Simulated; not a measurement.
# GaN: a line through a two-coordinate scan, part 2 of 2

How does the energy of GaN (P6_3mc, No. 186; 4 atoms in the cell) vary with lattice constant a (and b), at lattice constant c = 5.807 Å?

DFT PBEsol, scalar-relativistic, plane waves, PAW.

## Step 5: Grid point (3.182 Å, 5.807 Å)

The COD entry's cell or inner coordinates are ideal or old and differ from later refinements, so a difference from it is no clean test against experiment.

Contents of input.yaml:

```yaml
crystal:
  lattice:
    - [3.1824587719, 0.0, 0.0]
    - [-1.591229386, 2.7560901429, 0.0]
    - [0.0, 0.0, 5.8074]
  atoms:
    - { symbol: Ga, position: [0.3333333333, 0.6666666667, 0.9991906513] }
    - { symbol: Ga, position: [0.6666666667, 0.3333333333, 0.4991906513] }
    - { symbol: "N", position: [0.3333333333, 0.6666666667, 0.3758093487] }
    - { symbol: "N", position: [0.6666666667, 0.3333333333, 0.8758093487] }
basis:
  ecutwfc: 520.0
kpoints:
  mp_grid: { grid: [12, 12, 6] }
hamiltonian:
  xc: pbesol
scf:
  occupations: { method: gaussian, width: 0.05 }
output:
  forces: true
  stress: true
  eigenvalues: true
  write_density: true
  write_potential: true
  elf: true
  volumetric_format: npy
```

The run is started by

```
> dft run input.yaml --threads 1 --pin off --max-ram 2048MiB --backend cpu --events-out ev --progress --plain --runs-dir out
```

Output (excerpt; [...] marks lines left out):

```text
[...]
SCF converged after 7 iterations
Free energy (F): -8245.066029 eV
[...]
E sigma→0 (E₀):  -8245.066029 eV
Fermi energy:    8.458763 eV
[...]
--- Forces (eV/Å), atoms counted from 1 ---
  atom   1  Ga     0.00000000     0.00000000     0.02277367
  atom   2  Ga    -0.00000000    -0.00000000     0.02277367
  atom   3  N      0.00000000     0.00000000    -0.02280721
  atom   4  N     -0.00000000     0.00000000    -0.02280721
[...]
--- Stress (GPa, compression-positive) ---
       -5.074916       0.000000       0.000000
        0.000000      -5.074916       0.000000
        0.000000       0.000000     -31.610983
  P = ⅓ Tr σ = -13.9203 GPa (-139.203 kbar)
--- Band table (eV; the first three rows and the last of 76) ---
  k-point 0: bands = ["-7.1909", "-6.6915", "-5.4687", "-5.4687", "-5.4396", "-5.4396", "-5.4314", "-5.2555", "-5.2555", "-5.2133", "-5.2133", "-4.3152", "1.4489", "7.5303", "7.5303", "7.6355", "8.1230", "8.1230", "8.7920", "12.3929", "15.7017", "16.5696"]
[...]
```

It took 6.4 s on 1 thread of Intel Xeon 6975P-C (Granite Rapids), shared host; peak memory 0.44 GiB.

That is 160 meV/atom from the zero.

## Step 6: A further run, with the input changed

input.yaml: that of step 5 with these lines changed.

```diff
@@ -18,9 +18,7 @@
   occupations: { method: gaussian, width: 0.05 }
+  max_iter: 75
 output:
   forces: true
+  eigenvalues: true
   stress: true
-  eigenvalues: true
-  write_density: true
-  write_potential: true
-  elf: true
-  volumetric_format: npy
+ecutwfc: 60
```

The run is started by

```
> dft run input.yaml --threads 1 --pin off --max-ram 2048MiB --backend cpu --events-out ev --progress --plain --runs-dir out
```

Output:

```text
Error: YAML parse error: error: line 24 column 1: unknown field `ecutwfc`, expected one of crystal, accuracy, basis, kpoints, hamiltonian, magnetization, projection, total_charge, correlation, batch, efield, external_charges, scf, relax, neb, saddle, md, ramp, phonons, dielectric, real_time, elastic, magnetic_configurations, gw, evaluate, workflow, output, checkpoint, execution
  --> <input>:24:1
   |
22 |   eigenvalues: true
23 |   stress: true
24 | ecutwfc: 60
   | ^ unknown field `ecutwfc`, expected one of crystal, accuracy, basis, kpoints, hamiltonian, magnetization, projection, total_charge, correlation, batch, efield, external_charges, scf, relax, neb, saddle, md, ramp, phonons, dielectric, real_time, elastic, magnetic_configurations, gw, evaluate, workflow, output, checkpoint, execution
```

Run time: 0.01 s. Hardware: 1 thread of Intel Xeon 6975P-C (Granite Rapids), shared host; peak memory 0.08 GiB.

## Step 7: What went wrong

Nothing was computed: the input was turned down at the start. Its message: «line 24 column 1: unknown field `ecutwfc`, expected one of crystal, accuracy, basis, kpoints, hamiltonian, magnetization, ...»

In the input, ecutwfc is 60. The key belongs to a different code's input format, or to another block.

Remedy: delete ecutwfc.

## Step 8: The run at (3.257 Å, 5.807 Å)

input.yaml: that of step 5 with these lines changed.

```diff
@@ -2,4 +2,4 @@
   lattice:
-    - [3.1824587719, 0.0, 0.0]
-    - [-1.591229386, 2.7560901429, 0.0]
+    - [3.2567, 0.0, 0.0]
+    - [-1.62835, 2.8203849325, 0.0]
     - [0.0, 0.0, 5.8074]
```

The run is started by

```
> dft run input.yaml --threads 1 --pin off --max-ram 2048MiB --backend cpu --events-out ev --progress --plain --runs-dir out
```

Output (excerpt; [...] marks lines left out):

```text
[...]
SCF converged after 7 iterations
Free energy (F): -8244.923906 eV
[...]
E sigma→0 (E₀):  -8244.923906 eV
Fermi energy:    7.746458 eV
[...]
--- Forces (eV/Å), atoms counted from 1 ---
  atom   1  Ga    -0.00000000     0.00000000    -0.09769623
  atom   2  Ga     0.00000000    -0.00000000    -0.09769623
  atom   3  N      0.00000000     0.00000000     0.09766946
  atom   4  N     -0.00000000    -0.00000000     0.09766946
[...]
--- Stress (GPa, compression-positive) ---
      -13.443733       0.000000      -0.000000
        0.000000     -13.443733      -0.000000
       -0.000000      -0.000000     -31.631928
  P = ⅓ Tr σ = -19.5065 GPa (-195.065 kbar)
--- Band table (eV; the first three rows and the last of 76) ---
  k-point 0: bands = ["-7.4393", "-7.0690", "-6.0633", "-6.0633", "-6.0389", "-6.0357", "-6.0357", "-5.8883", "-5.8883", "-5.8476", "-5.8476", "-4.8381", "1.1208", "6.8544", "6.8544", "7.1252", "7.4678", "7.4678", "8.0221", "11.2860", "14.9871", "15.8919"]
[...]
```

It took 6.6 s on 1 thread of Intel Xeon 6975P-C (Granite Rapids), shared host; peak memory 0.44 GiB.

Energy on the map's scale: 196 meV/atom.

## Step 9: The run at (3.331 Å, 5.807 Å)

input.yaml: that of step 8 with these lines changed.

```diff
@@ -2,4 +2,4 @@
   lattice:
-    - [3.2567, 0.0, 0.0]
-    - [-1.62835, 2.8203849325, 0.0]
+    - [3.331, 0.0, 0.0]
+    - [-1.6655, 2.88473062, 0.0]
     - [0.0, 0.0, 5.8074]
@@ -22,5 +22 @@
   eigenvalues: true
-  write_density: true
-  write_potential: true
-  elf: true
-  volumetric_format: npy
```

The run is started by

```
> dft run input.yaml --threads 1 --pin off --max-ram 2048MiB --backend cpu --events-out ev --progress --plain --runs-dir out
```

Output (excerpt; [...] marks lines left out):

```text
Warning: RAYON_NUM_THREADS=1 ignored (pool sized by the plan → 1); use --threads N
[...]
[... 4 set-up lines as earlier in the session ...]
[...]
Crystal: 4 atoms, lattice volume = 55.804 Å³
Basis set: ecut = 520 eV, 1497 PW (Γ), exchange–correlation on 50×50×90 points (8 copies of the dense FFT grid, shifted against one another)
Bands: 22, of which v1, the nominal top of the filled ones, is band 18 counted from 1 (17 counted from 0)
[... 1 set-up line as earlier in the session ...]
Space group: P63mc (ITA 186), of the structure as read, at distance tolerance 3.8e-5 Å
k-points: 76 of 864 (time reversal used)
[...]
SCF iter   1: F=—  HF=-8244.690893 eV  |F-HF|=—  |Δ(HF+E_count)|=         —  Δρ=1.26e-2  dr2=9.41e-2  ethr=1.77e-3  ⟨swp⟩=5.5  Hψ=6741  notcnv=0
[...]
SCF iter   7: F=-8244.666667 eV  HF=-8244.666667 eV  |F-HF|=1.37e-8  |Δ(HF+E_count)|=   7.37e-8  Δρ=4.15e-6  dr2=8.23e-9  ethr=2.78e-10  ⟨swp⟩=4.1  Hψ=6202  notcnv=0
[...]
SCF converged after 7 iterations
Free energy (F): -8244.666667 eV
[...]
E sigma→0 (E₀):  -8244.666667 eV
Fermi energy:    7.065794 eV
[...]
--- Forces (eV/Å), atoms counted from 1 ---
  atom   1  Ga     0.00000000     0.00000000    -0.14965498
  atom   2  Ga     0.00000000    -0.00000000    -0.14965498
  atom   3  N      0.00000000     0.00000000     0.14963700
  atom   4  N      0.00000000    -0.00000000     0.14963700
[...]
--- Stress (GPa, compression-positive) ---
      -19.699492       0.000000      -0.000000
        0.000000     -19.699492       0.000000
       -0.000000      -0.000000     -31.353529
  P = ⅓ Tr σ = -23.5842 GPa (-235.842 kbar)
--- Band table (eV; the first three rows and the last of 76) ---
[... band rows left out ...]
[...]
```

Wall time 5.7 s (1 thread of Intel Xeon 6975P-C (Granite Rapids), shared host); peak memory 0.46 GiB.

Energy on the map's scale: 260 meV/atom.

## Step 10: Point (3.405 Å, 5.807 Å)

input.yaml: that of step 9 with these lines changed.

```diff
@@ -2,4 +2,4 @@
   lattice:
-    - [3.331, 0.0, 0.0]
-    - [-1.6655, 2.88473062, 0.0]
+    - [3.4052, 0.0, 0.0]
+    - [-1.7026, 2.948989705, 0.0]
     - [0.0, 0.0, 5.8074]
```

The run is started by

```
> dft run input.yaml --threads 1 --pin off --max-ram 2048MiB --backend cpu --events-out ev --progress --plain --runs-dir out
```

Output (excerpt; [...] marks lines left out):

```text
[...]
SCF converged after 7 iterations
Free energy (F): -8244.319874 eV
[...]
E sigma→0 (E₀):  -8244.319874 eV
Entropy (-TS):   -0.000001 eV (-0.000 meV/atom)
Fermi energy:    6.421122 eV
[...]
--- Forces (eV/Å), atoms counted from 1 ---
  atom   1  Ga    -0.00000000     0.00000000    -0.14944544
  atom   2  Ga     0.00000000    -0.00000000    -0.14944544
  atom   3  N      0.00000000     0.00000000     0.14943611
  atom   4  N     -0.00000000    -0.00000000     0.14943611
[...]
--- Stress (GPa, compression-positive) ---
      -24.233630       0.000000       0.000000
        0.000000     -24.233630       0.000000
        0.000000       0.000000     -30.864080
  P = ⅓ Tr σ = -26.4438 GPa (-264.438 kbar)
--- Band table (eV; the first three rows and the last of 76) ---
  k-point 0: bands = ["-7.9074", "-7.8530", "-7.1770", "-7.1770", "-7.1720", "-7.1530", "-7.1530", "-7.0592", "-7.0592", "-7.0210", "-7.0210", "-5.7473", "0.5153", "5.6558", "5.6558", "6.1599", "6.3093", "6.3093", "6.5255", "9.2968", "13.6884", "14.7533"]
[...]
```

It took 5.2 s on 1 thread of Intel Xeon 6975P-C (Granite Rapids), shared host; peak memory 0.42 GiB.

That is 347 meV/atom from the zero.

## Step 11: What came out

The summary covers parts 1 to 2.

| lattice constant a (and b) (Å) | step | energy (meV/atom) | slope (meV/atom per Å) | pressure (GPa) | band gap on the k-mesh (eV) | largest force on an atom (eV/Å) |
| --- | --- | --- | --- | --- | --- | --- |
| 2.960 | 3 | 307 | −1775 | 16.0 | 0.61 | 1.02 |
| 3.034 | – | 206 | −957 | 3.3 | 0.71 | 0.55 |
| 3.108 | 4 | 161 | −288 | −6.5 | 0.73 | 0.23 |
| 3.182 | 5 | 160 | 253 | −13.9 | 0.67 | 0.02 |
| 3.257 | 8 | 196 | 687 | −19.5 | 0.55 | 0.10 |
| 3.331 | 9 | 260 | 1030 | −23.6 | 0.40 | 0.15 |
| 3.405 | 10 | 347 | 1295 | −26.4 | 0.22 | 0.15 |

Energies count from the relaxed crystal. Rows without a step come from runs not printed here or follow by symmetry. Slopes come from the forces (and the stress, where the cell changes), not from differences of energies.

| run | outcome |
| --- | --- |
| step 6, run with ecutwfc 60 (against step 5) | refused |

What this shows: Along the line the energy is lowest at 3.182 Å, 160 meV/atom from the zero. A fit to energies and slopes at the lowest point and its two neighbours puts the minimum at 3.1457 Å, with a curvature of about 7300 meV/atom per Å². The highest point computed, at 3.405 Å, lies 187 meV/atom above the lowest. This is one cut through a surface in two coordinates; the map's lowest point lies off it. With the other coordinates free, the energies away from the reference would be the same or lower.

These are semilocal Kohn-Sham gaps, which aren't the measured quantity. Such gaps usually fall short of the measured ones.
